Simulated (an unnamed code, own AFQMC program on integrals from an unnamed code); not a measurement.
**TiCl₃ (quartet): AFQMC on the coupled-cluster ladder as a fragment species, def2-TZVP**

Aim: compute TiCl₃ (quartet) with auxiliary-field quantum Monte Carlo on the same integrals as coupled cluster, and set the energies side by side.

Program: unnamed code, Gaussian basis, and an in-house AFQMC program on its integrals; all values are calculated. Level of theory: def2-TZVP, frozen cores. These are calculated values, not measurements.

To be run: PBE (unrestricted); CCSD(T) on UHF; r2SCAN (unrestricted); PBE0 (unrestricted); CCSD(T) on UHF; B3LYP (unrestricted); wB97M-V (unrestricted); B2PLYP (unrestricted); CCSD(T) on UHF; Phaseless AFQMC, CISD trial on UHF.

32 further runs of the same task are left out: 4 that didn't finish, 28 set aside as unsound or not needed.

### 1 The system

The geometry is a PBE0/def2-SVP stationary point (not a proven minimum).

4 atoms, charge 0, spin multiplicity 4.

Atoms are counted from 1 here; the program's logs count them from 0.

Bond lengths: Ti1–Cl2 2.231 Å, Ti1–Cl3 2.421 Å, Ti1–Cl4 2.422 Å. Angles: Cl2–Ti1–Cl3 146.4°, Cl2–Ti1–Cl4 147.0°, Cl3–Ti1–Cl4 66.6°.

### 2 PBE (unrestricted)

in.yaml

```yaml
crystal:
  periodic: [false, false, false]
  atoms:
    - {symbol: Ti, position_ang: [0.982523, -0.682434, -0.165821]}
    - {symbol: Cl, position_ang: [2.186530, -1.463966, 1.541447]}
    - {symbol: Cl, position_ang: [-0.850030, -1.089884, -1.693819]}
    - {symbol: Cl, position_ang: [0.621076, 1.123985, -1.737707]}
basis:
  gaussian: {orbitals: def2-TZVP}
magnetization: {spin_polarized: true, initial_magnetization: 3}
hamiltonian: {xc: {name: PBE}}
output: {orbitals: {seedname: orbitals}}
```

Run with:

```
> dft run in.yaml --threads 2 --pin off --events-out ev --progress --plain --max-ram 11520MiB --backend cpu
```

Log:

```text
Functional definition: PBE
  name "PBE"
  cite "Perdew, Burke & Ernzerhof, Phys. Rev. Lett. 77, 3865 (1996) doi:10.1103/PhysRevLett.77.3865"
  parent pbe
  parameter kappa = 0.804
  parameter beta = 0.06672455060314922
  exchange = pbe_x(kappa = kappa, mu = beta*pi^2/3)
  correlation = pbe_c(beta = beta)
1181 factors; their error is unknown
mean field evaluation 1: about -60655.5243 eV, gradient 4.9e1 eV
mean field evaluation 2: about -60599.0160 eV, gradient 9.9e1 eV
mean field evaluation 4: about -60653.9998 eV, gradient 3.4e1 eV
mean field evaluation 8: about -60665.1652 eV, gradient 1.1e0 eV
mean field evaluation 16: about -60665.1648 eV, gradient 1.3e-2 eV
mean field evaluation 32: about -60665.1943 eV, gradient 2.5e-5 eV
mean field evaluation 64: about -60665.1930 eV, gradient 2.2e-2 eV
mean field evaluation 96: about -60664.6657 eV, gradient 2.2e-1 eV
mean field -60665.19429775 eV, -2229.4047700966 hartree, gradient 9.6e-6 eV, S^2 3.757474; 10 other end points of the search recorded, 0 dependent functions left out
reference -60665.19435149 eV, -2229.4047720718 hartree; 38, 35 occupied and 118, 121 virtual orbitals, 1181 factors
Total energy: -60665.19435149 eV, -2229.4047720718 hartree
```

Run time: 22 s. Hardware: 2 threads of AMD EPYC 7R13 (Zen 3), shared host; peak memory 6.2 GiB.

From the report: ⟨S²⟩ of the determinant 3.757 (pure quartet: 3.75).

### 3 CCSD(T) on UHF

in.yaml: that of step 2 with these lines changed.

```diff
@@ -10,3 +10,2 @@
 magnetization: {spin_polarized: true, initial_magnetization: 3}
-hamiltonian: {xc: {name: PBE}}
-output: {orbitals: {seedname: orbitals}}
+correlation: {method: ccsd_t, electrons: outside_noble_gas, hamiltonian_folder: ham}
```

Run with:

```
> dft run in.yaml --threads 2 --pin off --events-out ev --progress --plain --max-ram 34560MiB --backend cuda --devices 0, --max-vram 37GiB
```

Log (excerpt; [...] marks lines left out):

```text
Functional definition: HF
  name "HF"
  cite "Fock, Z. Phys. 61, 126 (1930) doi:10.1007/BF01340294"
  parent pbe
[...]
1032 factors; integrals over basis functions are off by at most 9.5e-4 eV
[...]
mean field -60602.42976203 eV, -2227.0982159522 hartree, gradient 2.2e-6 eV, S^2 3.781481; 25 other end points of the search recorded, 0 dependent functions left out
determinant -60602.42976203 eV, -2227.0982159522 hartree, with singles and doubles -60620.48526353 eV, -2227.7617433941 hartree
determinant -60602.41593708 eV, -2227.0977078949 hartree, with singles and doubles -60620.47097225 eV, -2227.7612181992 hartree
determinant -60602.29127587 eV, -2227.0931266800 hartree, with singles and doubles -60620.19609494 eV, -2227.7511166442 hartree
determinant -60602.16012525 eV, -2227.0883069836 hartree, with singles and doubles -60620.13038786 eV, -2227.7487019538 hartree
[...]
determinant -60602.42976203 eV, -2227.0982159522 hartree, with singles and doubles -60620.49068463 eV, -2227.7619426157 hartree
determinant -60602.41593708 eV, -2227.0977078949 hartree, with singles and doubles -60620.47406392 eV, -2227.7613318159 hartree
determinant -60602.29127587 eV, -2227.0931266800 hartree, with singles and doubles -60620.20244868 eV, -2227.7513501399 hartree
determinant -60602.16012525 eV, -2227.0883069836 hartree, with singles and doubles -60620.15679606 eV, -2227.7496724371 hartree
24 core orbitals not correlated: weight in the atoms' cores, before any rotation towards them, 0.996 or more for the frozen orbitals, at most 0.002 for the correlated occupied ones
reference -60602.42976203 eV, -2227.0982159522 hartree; 14, 11 occupied and 118, 121 virtual orbitals, 1032 factors
second order -16.49027323 eV of doubles, -0.00000000 eV of singles
cycle   1  -18.06091571 eV  change    6.9e-6 eV  update   4.7e-6
perturbative correction -0.81609290 eV, -0.0299908610 hartree
Total energy: -60621.30677064 eV, -2227.7919332235 hartree
```

Run time: 41 s. Hardware: 1 × NVIDIA H100 80GB HBM3 with 2 threads of AMD EPYC 7R13 (Zen 3), shared host; peak host memory 6.2 GiB.

From the report: ⟨S²⟩ of the determinant 3.781 (pure quartet: 3.75); correlation -18.8770 eV; T1 0.020; largest double amplitude 0.03.

This run also writes the integrals to the folder ham.

### 4 r2SCAN (unrestricted)

in.yaml: that of step 3 with these lines changed.

```diff
@@ -10,2 +10,2 @@
 magnetization: {spin_polarized: true, initial_magnetization: 3}
-correlation: {method: ccsd_t, electrons: outside_noble_gas, hamiltonian_folder: ham}
+hamiltonian: {xc: {name: r2SCAN}}
```

Run with:

```
> dft run in.yaml --threads 2 --pin off --events-out ev --progress --plain --max-ram 11520MiB --backend cpu
```

Log (excerpt; [...] marks lines left out):

```text
Functional definition: r2SCAN
  name "r2SCAN"
  cite "Furness, Kaplan, Ning, Perdew & Sun, J. Phys. Chem. Lett. 11, 8208 (2020) doi:10.1021/acs.jpclett.0c02405"
  cite "Furness, Kaplan, Ning, Perdew & Sun, J. Phys. Chem. Lett. 11, 9248 (2020) doi:10.1021/acs.jpclett.0c03077"
  parent r2scan
[...]
1181 factors; their error is unknown
[...]
mean field -60683.41502870 eV, -2230.0743696087 hartree, gradient 6.1e-6 eV, S^2 3.761865; 9 other end points of the search recorded, 0 dependent functions left out
reference -60683.41504812 eV, -2230.0743703225 hartree; 38, 35 occupied and 118, 121 virtual orbitals, 1181 factors
Total energy: -60683.41504812 eV, -2230.0743703225 hartree
```

Run time: 53 s. Hardware: 2 threads of AMD EPYC 7R13 (Zen 3), shared host; peak memory 6.2 GiB.

From the report: ⟨S²⟩ of the determinant 3.762 (pure quartet: 3.75).

### 5 PBE0 (unrestricted)

in.yaml: that of step 4 with these lines changed.

```diff
@@ -10,2 +10,3 @@
 magnetization: {spin_polarized: true, initial_magnetization: 3}
-hamiltonian: {xc: {name: r2SCAN}}
+hamiltonian: {xc: {name: PBE0}}
+output: {orbitals: {seedname: orbitals}}
```

Same command.

Log:

```text
Functional definition: PBE0
  name "PBE0"
  cite "Adamo & Barone, J. Chem. Phys. 110, 6158 (1999) doi:10.1063/1.478522"
  cite "Perdew, Burke & Ernzerhof, Phys. Rev. Lett. 77, 3865 (1996) doi:10.1103/PhysRevLett.77.3865"
  parent pbe
  parameter a = 0.25
  parameter kappa = 0.804
  parameter beta = 0.06672455060314922
  exchange = (1 - a)*pbe_x(kappa = kappa, mu = beta*pi^2/3) + a*exact_x
  correlation = pbe_c(beta = beta)
1270 factors; their error is unknown
mean field evaluation 1: about -60667.1176 eV, gradient 1.8e1 eV
mean field evaluation 2: about -60666.2899 eV, gradient 2.3e1 eV
mean field evaluation 4: about -60668.5047 eV, gradient 1.5e0 eV
mean field evaluation 8: about -60668.5183 eV, gradient 5.9e-2 eV
mean field evaluation 16: about -60668.7659 eV, gradient 8.8e-1 eV
mean field evaluation 32: about -60668.7607 eV, gradient 3.7e-2 eV
mean field -60668.77193910 eV, -2229.5362459912 hartree, gradient 6.0e-6 eV, S^2 3.760206; 6 other end points of the search recorded, 0 dependent functions left out
reference -60668.77197762 eV, -2229.5362474071 hartree; 38, 35 occupied and 118, 121 virtual orbitals, 1270 factors
Total energy: -60668.77197762 eV, -2229.5362474071 hartree
```

It took 26 s on 2 threads of AMD EPYC 7R13 (Zen 3), shared host; peak memory 6.2 GiB.

From the report: ⟨S²⟩ of the determinant 3.760 (pure quartet: 3.75).

### 6 CCSD(T) on UHF

in.yaml: that of step 5 with these lines changed.

```diff
@@ -8,5 +8,4 @@
 basis:
-  gaussian: {orbitals: def2-TZVP}
+  gaussian: {orbitals: def2-TZVPP}
 magnetization: {spin_polarized: true, initial_magnetization: 3}
-hamiltonian: {xc: {name: PBE0}}
-output: {orbitals: {seedname: orbitals}}
+correlation: {method: ccsd_t, electrons: outside_noble_gas}
```

Run with:

```
> dft run in.yaml --threads 2 --pin off --events-out ev --progress --plain --max-ram 34560MiB --backend cuda --devices 0, --max-vram 37GiB
```

Log (excerpt; [...] marks lines left out):

```text
Functional definition: HF
  name "HF"
  cite "Fock, Z. Phys. 61, 126 (1930) doi:10.1007/BF01340294"
  parent pbe
[...]
1186 factors; integrals over basis functions are off by at most 8.2e-4 eV
[...]
mean field -60602.57452402 eV, -2227.1035358573 hartree, gradient 2.4e-6 eV, S^2 3.782141; 27 other end points of the search recorded, 0 dependent functions left out
determinant -60602.57452402 eV, -2227.1035358573 hartree, with singles and doubles -60621.04374748 eV, -2227.7822673006 hartree
determinant -60602.56228239 eV, -2227.1030859857 hartree, with singles and doubles -60621.02878923 eV, -2227.7817175952 hartree
determinant -60602.43774937 eV, -2227.0985094815 hartree, with singles and doubles -60620.77035680 eV, -2227.7722203783 hartree
determinant -60602.29737447 eV, -2227.0933507991 hartree, with singles and doubles -60620.70566291 eV, -2227.7698429219 hartree
[...]
determinant -60602.57452402 eV, -2227.1035358573 hartree, with singles and doubles -60621.02827628 eV, -2227.7816987445 hartree
determinant -60602.56228239 eV, -2227.1030859857 hartree, with singles and doubles -60621.01471479 eV, -2227.7812003690 hartree
determinant -60602.43774937 eV, -2227.0985094815 hartree, with singles and doubles -60620.75067384 eV, -2227.7714970429 hartree
determinant -60602.29737447 eV, -2227.0933507991 hartree, with singles and doubles -60620.69728164 eV, -2227.7695349159 hartree
24 core orbitals not correlated: weight in the atoms' cores, before any rotation towards them, 0.996 or more for the frozen orbitals, at most 0.002 for the correlated occupied ones
reference -60602.57452402 eV, -2227.1035358573 hartree; 14, 11 occupied and 152, 155 virtual orbitals, 1186 factors
second order -16.93481690 eV of doubles, -0.00000000 eV of singles
cycle   1  -18.45375420 eV  change   -1.9e-6 eV  update   5.1e-6
perturbative correction -0.85050816 eV, -0.0312555983 hartree
Total energy: -60621.87878637 eV, -2227.8129544139 hartree
```

It took 73 s on 1 × NVIDIA H100 80GB HBM3 with 2 threads of AMD EPYC 7R13 (Zen 3), shared host; peak host memory 6.2 GiB.

From the report: ⟨S²⟩ of the determinant 3.782 (pure quartet: 3.75); correlation -19.3043 eV; T1 0.020; largest double amplitude 0.03.

(Part 1 of 2 ends here.)
